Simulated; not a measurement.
**SiGe: normal modes**

Aim: for SiGe, get the zone-centre phonons.

Method: DFT PBEsol, scalar-relativistic, plane waves, PAW.

3 further runs of the same task are left out: 3 set aside as unsound or not needed.

## 1. The structure to begin with

The structure is hexagonal, space group P6_3mc (No. 186). Conventional cell: a = 3.901 Å, b = 3.901 Å, c = 6.443 Å, α = 90.00°, β = 90.00°, γ = 120.00°. Si (site symmetry 3m) is surrounded by 4 Ge at 2.39 to 2.41 Å. Ge (site symmetry 3m) has 4 Si at 2.39 to 2.41 Å as nearest neighbours.

Structure file:

```
Si Ge
1.0
    -3.90060    0.00000    0.00000
     0.00000    0.00000   -6.44339
     0.00000   -6.75603    0.00000
Si Ge
4 4
Direct
  0.00000 0.12545 0.33333
  0.50000 0.12545 0.83333
  0.50000 0.62545 0.16667
  0.00000 0.62545 0.66667
  0.00000 0.49955 0.33333
  0.50000 0.49955 0.83333
  0.50000 0.99955 0.16667
  0.00000 0.99955 0.66667
```

It goes back to an entry of the Materials Project, which need not be the stable form.

It is built from the cell relaxed beforehand with the same method (21.22 Å³/atom).

## 2. The reference: the undisturbed cell on the scan's mesh

input.yaml reads:

```yaml
crystal:
  lattice:
    - [-3.9005968916, 0.0, 0.0]
    - [0.0, 0.0, -6.4433927881]
    - [0.0, -6.756031996, 0.0]
  atoms:
    - { symbol: Si, position: [0.0, 0.125453658, 0.3333333333] }
    - { symbol: Si, position: [0.5, 0.125453658, 0.8333333333] }
    - { symbol: Si, position: [0.5, 0.625453658, 0.1666666667] }
    - { symbol: Si, position: [0.0, 0.625453658, 0.6666666667] }
    - { symbol: Ge, position: [0.0, 0.499547342, 0.3333333333] }
    - { symbol: Ge, position: [0.5, 0.499547342, 0.8333333333] }
    - { symbol: Ge, position: [0.5, 0.999547342, 0.1666666667] }
    - { symbol: Ge, position: [0.0, 0.999547342, 0.6666666667] }
basis:
  ecutwfc: 420
kpoints:
  mp_grid: { grid: [10, 6, 6] }
hamiltonian:
  xc: pbesol
scf:
  occupations: { method: gaussian, width: 0.03 }
output:
  forces: true
  stress: true
  eigenvalues: true
  write_density: true
  write_potential: true
  elf: true
  volumetric_format: npy
```

On the command line:

```console
> dft run input.yaml --threads 2 --pin off --max-ram 5120MiB --backend cpu --events-out ev --progress --plain --runs-dir out
```

Standard output:

```text
Warning: RAYON_NUM_THREADS=2 ignored (pool sized by the plan → 2); use --threads N
Engine: dft, x86_64-unknown-linux-gnu
Pseudopotentials: kind: paw
Pseudopotential: Si, paw, valence charge 4, recommended cutoff 420 eV (normal), Si.paw
Pseudopotential: Ge, paw, valence charge 14, recommended cutoff 420 eV (normal), Ge.paw
Functional definition: PBEsol
  exchange = pbesol_x
  correlation = pbesol_c
Crystal: 8 atoms, lattice volume = 169.800 Å³
Basis set: ecut = 420 eV, 3319 PW (Γ), exchange–correlation on 54×90×96 points (8 copies of the dense FFT grid, shifted against one another)
Bands: 44, of which v1, the nominal top of the filled ones, is band 36 counted from 1 (35 counted from 0)
Symmetry: 8 space group operations
Space group: P63mc (ITA 186), of the structure as read, at distance tolerance 5.5e-5 Å
k-points: 96 of 360 (time reversal used)
Non-local potential: Si, projectors of the file, l = 0: 2, l = 1: 2, l = 2: 2
Non-local potential: Ge, projectors of the file, l = 0: 2, l = 1: 2, l = 2: 3, l = 3: 1
PAW form: soft (Blöchl's): semilocal exchange-correlation on the pseudo side does not see the compensation charge
PAW frozen core: Si, regenerated for the run's functional, and the local potential with it (the file was generated under x = pbe(κ = 0.804, μ = 0.2195149727645171), c = pbe(β = 0.06672455060314922))
PAW frozen core: Ge, regenerated for the run's functional, and the local potential with it (the file was generated under x = pbe(κ = 0.804, μ = 0.2195149727645171), c = pbe(β = 0.06672455060314922))
PAW one-centre angular grid: Si, 110 points (default); XC on 64 Gauss nodes
PAW one-centre angular grid: Ge, 590 points (default); XC on 64 Gauss nodes
Initial density: superposition of atomic densities (neutral atoms: chi_scale 0, normalization atom), corrected by the library's trained network
Initial wavefunctions: pseudopotential atomic-orbital guess
Functional: x = pbesol(κ = 0.804, μ = 0.12345679012345678), c = pbesol(β = 0.046)
SCF iter   1: F=—  HF=-19499.738654 eV  |F-HF|=—  |Δ(HF+E_count)|=         —  Δρ=2.59e-3  dr2=1.37e-2  ethr=1.77e-3  ⟨swp⟩=6.8  Hψ=17361  notcnv=0  defer=16
preconditioner: auto → Resta (q_TF=auto, 2.365 Å⁻¹)  ε∞=5.0  [insulator: Δε(μ)=0.332 eV  Ē_g=8.025 eV  σ=0.030 eV  W_gap=1.00  n_scr=38 (ndim 8)  ℏωp=16.1 eV  f_vac=0.013  D(μ)=0.00/eV (n_scr^D=0)  ε∞_Penn≈5.0]
SCF iter   2: F=—  HF=-19499.732946 eV  |F-HF|=—  |Δ(HF+E_count)|=   5.71e-3  Δρ=1.63e-3  dr2=5.19e-3  ethr=1.91e-5  ⟨swp⟩=2.7  Hψ=7710  notcnv=0  defer=94
SCF iter   3: F=—  HF=-19499.732548 eV  |F-HF|=—  |Δ(HF+E_count)|=   3.98e-4  Δρ=8.43e-4  dr2=4.91e-4  ethr=7.21e-6  ⟨swp⟩=2.0  Hψ=7524  notcnv=0  defer=94
SCF iter   4: F=—  HF=-19499.731883 eV  |F-HF|=—  |Δ(HF+E_count)|=   6.65e-4  Δρ=3.68e-4  dr2=1.29e-4  ethr=6.82e-7  ⟨swp⟩=2.2  Hψ=6483  notcnv=0  defer=94
SCF iter   5: F=—  HF=-19499.731843 eV  |F-HF|=—  |Δ(HF+E_count)|=   3.91e-5  Δρ=1.39e-4  dr2=2.40e-5  ethr=1.80e-7  ⟨swp⟩=2.0  Hψ=7340  notcnv=0  defer=94
SCF iter   6: F=—  HF=-19499.731826 eV  |F-HF|=—  |Δ(HF+E_count)|=   1.72e-5  Δρ=4.43e-5  dr2=2.33e-6  ethr=3.33e-8  ⟨swp⟩=2.0  Hψ=7387  notcnv=0  defer=94
SCF iter   7: F=—  HF=-19499.731826 eV  |F-HF|=—  |Δ(HF+E_count)|=   3.48e-7  Δρ=1.17e-5  dr2=1.24e-7  ethr=3.23e-9  ⟨swp⟩=2.0  Hψ=7403  notcnv=0  defer=94
SCF iter   8: F=-19499.731826 eV  HF=-19499.731826 eV  |F-HF|=5.72e-9  |Δ(HF+E_count)|=   3.09e-8  Δρ=2.01e-6  dr2=3.49e-9  ethr=1.39e-10  ⟨swp⟩=12.2  Hψ=26922  notcnv=0
SCF 1 converged in 8 iterations: F = -19499.731826 eV  dr2 = 3.49e-9
SCF converged after 8 iterations
Free energy (F): -19499.731826 eV
Harris-Foulkes:  -19499.731826 eV  (|F-HF|=5.72e-9)
Internal energy: -19499.731826 eV  (E = F + TS)
E sigma→0 (E₀):  -19499.731826 eV
Fermi energy:    7.821994 eV
--- Per-component energies (eV) ---
  E_band       = -610.782783
  E_kinetic    = 607.602201
  E_local      = -10602.696875  (includes V_loc(G=0)·N_el)
  E_nonlocal   = 1786.662658
  E_hartree    = 4655.838501
  E_xc         = -518.767390
  E_vxc        = -446.585729  (∫ρ·V_xc dr)
  E_paw        = -9914.280480  (= ΣΔE_a)
  E_vpaw       = -1267.449607  (= ΣTr[D̂ρ^β])
  E_aug_tail   = 0.001247  (compensation charges beyond the density's cutoff)
  E_ewald      = -5517.889675
  E_core_change = 3.797988  (= ΣΔE_core)
  E_smearing   = -0.000000  (= −TS)
  E_closure    = -0.000000  (closes the sum)
  Σ components = -19499.731826   (vs F -19499.731826, Δ=0.00e0)
--- Forces (eV/Å), atoms counted from 1 ---
  atom   1  Si    -0.00000000     0.00001782    -0.00092370
  atom   2  Si    -0.00000000     0.00001782    -0.00092370
  atom   3  Si     0.00000000    -0.00001782    -0.00092370
  atom   4  Si     0.00000000    -0.00001782    -0.00092370
  atom   5  Ge     0.00000000     0.00009234     0.00092355
  atom   6  Ge     0.00000000     0.00009234     0.00092355
  atom   7  Ge    -0.00000000    -0.00009234     0.00092355
  atom   8  Ge    -0.00000000    -0.00009234     0.00092355
  max |Σ_I F_I| component: 6.09e-7 eV/Å
--- Stress (GPa, compression-positive) ---
        0.002844       0.000000      -0.000000
        0.000000      -0.011832       0.000000
        0.000000       0.000000       0.010252
  P = ⅓ Tr σ = 0.0004 GPa (0.004 kbar)
--- Band table (eV; the first three rows and the last of 96) ---
  k-point 0: bands = ["-16.9244", "-16.9206", "-16.9206", "-16.9199", "-16.9174", "-16.9173", "-16.9150", "-16.9145", "-16.9145", "-16.9130", "-16.9092", "-16.9082", "-16.8937", "-16.8919", "-16.8918", "-16.8906", "-16.8881", "-16.8879", "-16.8879", "-16.8845", "-5.0271", "-2.9441", "-2.8654", "-1.4866", "-0.3834", "0.1440", "1.2368", "2.8712", "4.4680", "4.6122", "6.0638", "6.0638", "6.1182", "7.3328", "7.6490", "7.6490", "7.9960", "8.0525", "9.1264", "9.6098", "9.6776", "9.6777", "10.3040", "10.8360"]
  k-point 1: bands = ["-16.9241", "-16.9207", "-16.9202", "-16.9197", "-16.9175", "-16.9170", "-16.9153", "-16.9143", "-16.9141", "-16.9132", "-16.9096", "-16.9086", "-16.8936", "-16.8920", "-16.8917", "-16.8905", "-16.8885", "-16.8882", "-16.8877", "-16.8848", "-4.9485", "-3.2698", "-2.7865", "-1.3639", "-0.4755", "0.1783", "1.7404", "2.7440", "4.5408", "4.8966", "5.2906", "5.8897", "6.1897", "6.7848", "7.1983", "7.4889", "8.0724", "8.6627", "9.4895", "9.6791", "9.7458", "9.9233", "10.6957", "10.8979"]
  k-point 2: bands = ["-16.9233", "-16.9212", "-16.9193", "-16.9192", "-16.9178", "-16.9163", "-16.9160", "-16.9138", "-16.9136", "-16.9128", "-16.9107", "-16.9096", "-16.8933", "-16.8924", "-16.8912", "-16.8901", "-16.8894", "-16.8887", "-16.8871", "-16.8854", "-4.7151", "-3.8302", "-2.5525", "-1.6979", "-0.0928", "0.2494", "2.6651", "2.7895", "4.0875", "4.7539", "5.4059", "5.5012", "5.5126", "6.3986", "6.7992", "7.1224", "8.2779", "8.8001", "9.8142", "9.8636", "10.4555", "10.6258", "10.8596", "10.9817"]
  k-point 95: bands = ["-16.9230", "-16.9230", "-16.9230", "-16.9230", "-16.9116", "-16.9116", "-16.9116", "-16.9116", "-16.9104", "-16.9104", "-16.9104", "-16.9104", "-16.8917", "-16.8917", "-16.8917", "-16.8917", "-16.8866", "-16.8866", "-16.8866", "-16.8866", "-2.3006", "-2.3006", "-2.3006", "-2.3006", "0.0356", "0.0356", "0.0356", "0.0356", "5.0417", "5.0417", "5.0417", "5.0417", "5.1252", "5.1252", "5.1252", "5.1252", "8.2632", "8.2632", "8.2632", "8.2632", "9.4208", "9.4208", "9.4208", "9.4208"]
```

It took 23 s on 2 threads of Intel Xeon 6975P-C (Granite Rapids), shared host; peak memory 0.77 GiB.

Density in a lattice plane of the grid's cell (edges 6.44 and 6.76 Å, at 0.000 of the third edge), which holds Si and Ge.

Ten even steps from '0' (0.02 e/Å³) to '9' (46.89 e/Å³):
```
0000000000000000000000
0000000000000000000000
0000000000000000000000
0000000000000000000000
0000000000000000000000
6200000000000000000002
9400000000000000000004
1000000000000000000000
0000000000000000000000
0000000000000000000000
0000000000000000000000
0000000000010000000000
0000000000383000000000
0000000000252000000000
0000000000000000000000
0000000000000000000000
0000000000000000000000
0000000000000000000000
0000000000000000000000
0000000000000000000000
```
Columns run along the first of these edges and rows up along the second, over one cell in 22 and 20 even steps from the bottom left corner. Atoms in the plane (fractional): Si at (0.13, 0.33), Si at (0.63, 0.67), Ge at (0.50, 0.33), Ge at (1.00, 0.67).

ELF in the same plane.

Ten even steps from '0' (0.01) to '9' (0.92):
```
0000000000000000000000
2221000000012221100011
4443200001234543332333
4444310001456655566543
1234420002566434788532
0023320002553333899520
1023320002542344899520
1134420013677544898531
4567631124799987776544
7999753345679997543456
9998777654445676311247
7754479853101344200136
5334389852000233200024
5323389852000233200024
6643478853212343100025
6665556654334443100014
3454333233344432000012
1222110001122210000000
0000000000000000000000
0000000000000000000000
```
Columns run along the first of these edges and rows up along the second, over one cell in 22 and 20 even steps from the bottom left corner. Atoms in the plane (fractional): Si at (0.13, 0.33), Si at (0.63, 0.67), Ge at (0.50, 0.33), Ge at (1.00, 0.67).

Both are smooth fields of the valence electrons: close to the nuclei they are not physical.

Maxima of ELF outside the ion cores: 0.92 on the Si–Ge line, 1.0 Å from Si.

The cell is repeated 2 times, 8 atoms in all. Reference values: F = -19499.7318 eV; pressure 0.00 GPa; largest force 0.001 eV/Å; gap on the mesh 0.35 eV.

## 3. Variant: eigensolver.kind davidson

Changes to input.yaml since step 2:

```diff
@@ -22,9 +22,6 @@
   occupations: { method: gaussian, width: 0.03 }
+  eigensolver: { kind: davidson }
 output:
   forces: true
+  eigenvalues: true
   stress: true
-  eigenvalues: true
-  write_density: true
-  write_potential: true
-  elf: true
-  volumetric_format: npy
```

On the command line:

```console
> dft run input.yaml --threads 2 --pin off --max-ram 5120MiB --backend cpu --events-out ev --progress --plain --runs-dir out
```

Standard output:

```text
Warning: RAYON_NUM_THREADS=2 ignored (pool sized by the plan → 2); use --threads N
[... 7 set-up lines as earlier in the session ...]
Crystal: 8 atoms, lattice volume = 169.800 Å³
Basis set: ecut = 420 eV, 3319 PW (Γ), exchange–correlation on 54×90×96 points (8 copies of the dense FFT grid, shifted against one another)
Bands: 44, of which v1, the nominal top of the filled ones, is band 36 counted from 1 (35 counted from 0)
[... 2 set-up lines as earlier in the session ...]
k-points: 96 of 360 (time reversal used)
[... 10 set-up lines as earlier in the session ...]
SCF iter   1: F=—  HF=-19499.734920 eV  |F-HF|=—  |Δ(HF+E_count)|=         —  Δρ=2.90e-3  dr2=1.51e-2  ethr=1.77e-3  ⟨swp⟩=8.1  Hψ=17801  notcnv=1
preconditioner: auto → Resta (q_TF=auto, 2.365 Å⁻¹)  ε∞=5.0  [insulator: Δε(μ)=0.332 eV  Ē_g=8.030 eV  σ=0.030 eV  W_gap=1.00  n_scr=38 (ndim 8)  ℏωp=16.1 eV  f_vac=0.013  D(μ)=0.00/eV (n_scr^D=0)  ε∞_Penn≈5.0]
SCF iter   2: F=—  HF=-19499.732633 eV  |F-HF|=—  |Δ(HF+E_count)|=   2.29e-3  Δρ=1.45e-3  dr2=4.90e-3  ethr=2.10e-5  ⟨swp⟩=5.0  Hψ=11234  notcnv=0  defer=99
SCF iter   3: F=—  HF=-19499.731978 eV  |F-HF|=—  |Δ(HF+E_count)|=   6.55e-4  Δρ=4.79e-4  dr2=5.07e-4  ethr=6.81e-6  ⟨swp⟩=3.0  Hψ=9081  notcnv=0  defer=5
automatic band count: iteration 3 solves 42 bands in place of 44: the levels show a gap, and the empty bands left out lie too high to hold charge; the band table lists the bands solved (type scf.n_extra_bands for more)
SCF iter   4: F=—  HF=-19499.731798 eV  |F-HF|=—  |Δ(HF+E_count)|=   1.80e-4  Δρ=1.71e-4  dr2=7.70e-5  ethr=7.04e-7  ⟨swp⟩=3.2  Hψ=10206  notcnv=0  defer=1
iter 5 solved again at ethr=4.43e-9 eV; its pass at ethr=1.07e-7 eV (dr2=3.19e-6 eV) is discarded
SCF iter   5: F=—  HF=-19499.731824 eV  |F-HF|=—  |Δ(HF+E_count)|=   2.63e-5  Δρ=4.17e-5  dr2=3.48e-6  ethr=4.43e-9  ⟨swp⟩=3.8  Hψ=17389  notcnv=0
SCF iter   6: F=—  HF=-19499.731825 eV  |F-HF|=—  |Δ(HF+E_count)|=   1.05e-6  Δρ=1.43e-5  dr2=3.55e-7  ethr=4.43e-9  ⟨swp⟩=3.1  Hψ=9037  notcnv=0
SCF iter   7: F=-19499.731826 eV  HF=-19499.731826 eV  |F-HF|=3.62e-8  |Δ(HF+E_count)|=   6.23e-7  Δρ=3.07e-6  dr2=2.30e-8  ethr=4.93e-10  ⟨swp⟩=3.1  Hψ=9225  notcnv=0
SCF 1 converged in 7 iterations: F = -19499.731826 eV  dr2 = 2.30e-8
  Residual-converged pass: ⟨swp⟩=3.4  Hψ=10742  notcnv=0  max |occ|·‖R‖ = 6.6e-6 eV (tolerance 6.7e-6 eV)  dr2=2.38e-8  dr2_onsite=1.64e-9  max |Δocc| = 6.6e-20
SCF converged after 7 iterations
Free energy (F): -19499.731826 eV
Harris-Foulkes:  -19499.731826 eV  (|F-HF|=3.62e-8)
Internal energy: -19499.731826 eV  (E = F + TS)
E sigma→0 (E₀):  -19499.731826 eV
Fermi energy:    7.822031 eV
--- Per-component energies (eV) ---
  E_band       = -610.785453
  E_kinetic    = 607.601456
  E_local      = -10602.700853  (includes V_loc(G=0)·N_el)
  E_nonlocal   = 1786.661484
  E_hartree    = 4655.841921
  E_xc         = -518.767187
  E_vxc        = -446.585460  (∫ρ·V_xc dr)
  E_paw        = -9914.278207  (= ΣΔE_a)
  E_vpaw       = -1267.450273  (= ΣTr[D̂ρ^β])
  E_aug_tail   = 0.001247  (compensation charges beyond the density's cutoff)
  E_ewald      = -5517.889675
  E_core_change = 3.797988  (= ΣΔE_core)
  E_smearing   = -0.000000  (= −TS)
  E_closure    = 0.000000  (closes the sum)
  Σ components = -19499.731826   (vs F -19499.731826, Δ=0.00e0)
--- Forces (eV/Å), atoms counted from 1 ---
  atom   1  Si     0.00000000     0.00001786    -0.00092479
  atom   2  Si     0.00000000     0.00001786    -0.00092479
  atom   3  Si     0.00000000    -0.00001786    -0.00092479
  atom   4  Si    -0.00000000    -0.00001786    -0.00092479
  atom   5  Ge     0.00000000     0.00009223     0.00092308
  atom   6  Ge     0.00000000     0.00009223     0.00092308
  atom   7  Ge     0.00000000    -0.00009223     0.00092308
  atom   8  Ge     0.00000000    -0.00009223     0.00092308
  max |Σ_I F_I| component: 6.83e-6 eV/Å
--- Stress (GPa, compression-positive) ---
        0.002760       0.000000       0.000000
        0.000000      -0.011915       0.000000
        0.000000       0.000000       0.010116
  P = ⅓ Tr σ = 0.0003 GPa (0.003 kbar)
--- Band table (eV; the first three rows and the last of 96) ---
  k-point 0: bands = ["-16.9245", "-16.9207", "-16.9207", "-16.9200", "-16.9174", "-16.9174", "-16.9151", "-16.9146", "-16.9146", "-16.9130", "-16.9093", "-16.9083", "-16.8938", "-16.8920", "-16.8919", "-16.8907", "-16.8882", "-16.8880", "-16.8879", "-16.8846", "-5.0270", "-2.9441", "-2.8654", "-1.4866", "-0.3834", "0.1440", "1.2369", "2.8712", "4.4681", "4.6123", "6.0638", "6.0638", "6.1182", "7.3328", "7.6490", "7.6490", "7.9960", "8.0525", "9.1265", "9.6098", "9.6776", "9.6777"]
  k-point 1: bands = ["-16.9242", "-16.9208", "-16.9203", "-16.9198", "-16.9176", "-16.9170", "-16.9154", "-16.9144", "-16.9141", "-16.9132", "-16.9097", "-16.9086", "-16.8937", "-16.8921", "-16.8918", "-16.8906", "-16.8886", "-16.8882", "-16.8877", "-16.8848", "-4.9485", "-3.2698", "-2.7865", "-1.3639", "-0.4755", "0.1783", "1.7405", "2.7440", "4.5408", "4.8966", "5.2907", "5.8898", "6.1897", "6.7849", "7.1983", "7.4889", "8.0724", "8.6627", "9.4895", "9.6791", "9.7459", "9.9233"]
  k-point 2: bands = ["-16.9234", "-16.9212", "-16.9194", "-16.9193", "-16.9178", "-16.9164", "-16.9161", "-16.9138", "-16.9137", "-16.9129", "-16.9108", "-16.9097", "-16.8933", "-16.8924", "-16.8913", "-16.8902", "-16.8895", "-16.8888", "-16.8872", "-16.8855", "-4.7151", "-3.8301", "-2.5525", "-1.6979", "-0.0928", "0.2495", "2.6651", "2.7896", "4.0875", "4.7539", "5.4059", "5.5013", "5.5126", "6.3986", "6.7993", "7.1224", "8.2779", "8.8001", "9.8142", "9.8636", "10.4555", "10.6259"]
  k-point 95: bands = ["-16.9231", "-16.9231", "-16.9231", "-16.9231", "-16.9117", "-16.9117", "-16.9117", "-16.9117", "-16.9105", "-16.9105", "-16.9105", "-16.9105", "-16.8918", "-16.8918", "-16.8918", "-16.8918", "-16.8867", "-16.8867", "-16.8867", "-16.8867", "-2.3006", "-2.3006", "-2.3006", "-2.3006", "0.0356", "0.0356", "0.0356", "0.0356", "5.0417", "5.0417", "5.0417", "5.0417", "5.1252", "5.1252", "5.1252", "5.1252", "8.2632", "8.2632", "8.2632", "8.2632", "9.4208", "9.4208"]
```

Wall time 28 s (2 threads of Intel Xeon 6975P-C (Granite Rapids), shared host); peak memory 0.66 GiB.

| run | ending | energy change | pressure (GPa) | gap (eV) | force (eV/Å) | cycles | time |
| --- | --- | --- | --- | --- | --- | --- | --- |
| step 2 | converged | 0 | 0.0 | 0.35 | 0.00 | 8 | 23 s |
| variant | converged | 0.0 meV/atom | 0.0 | 0.35 | 0.00 | 7 | 28 s |

With the changed solver the energy agrees within 0.5 meV/atom.

(Continued in part 2 of 2.)
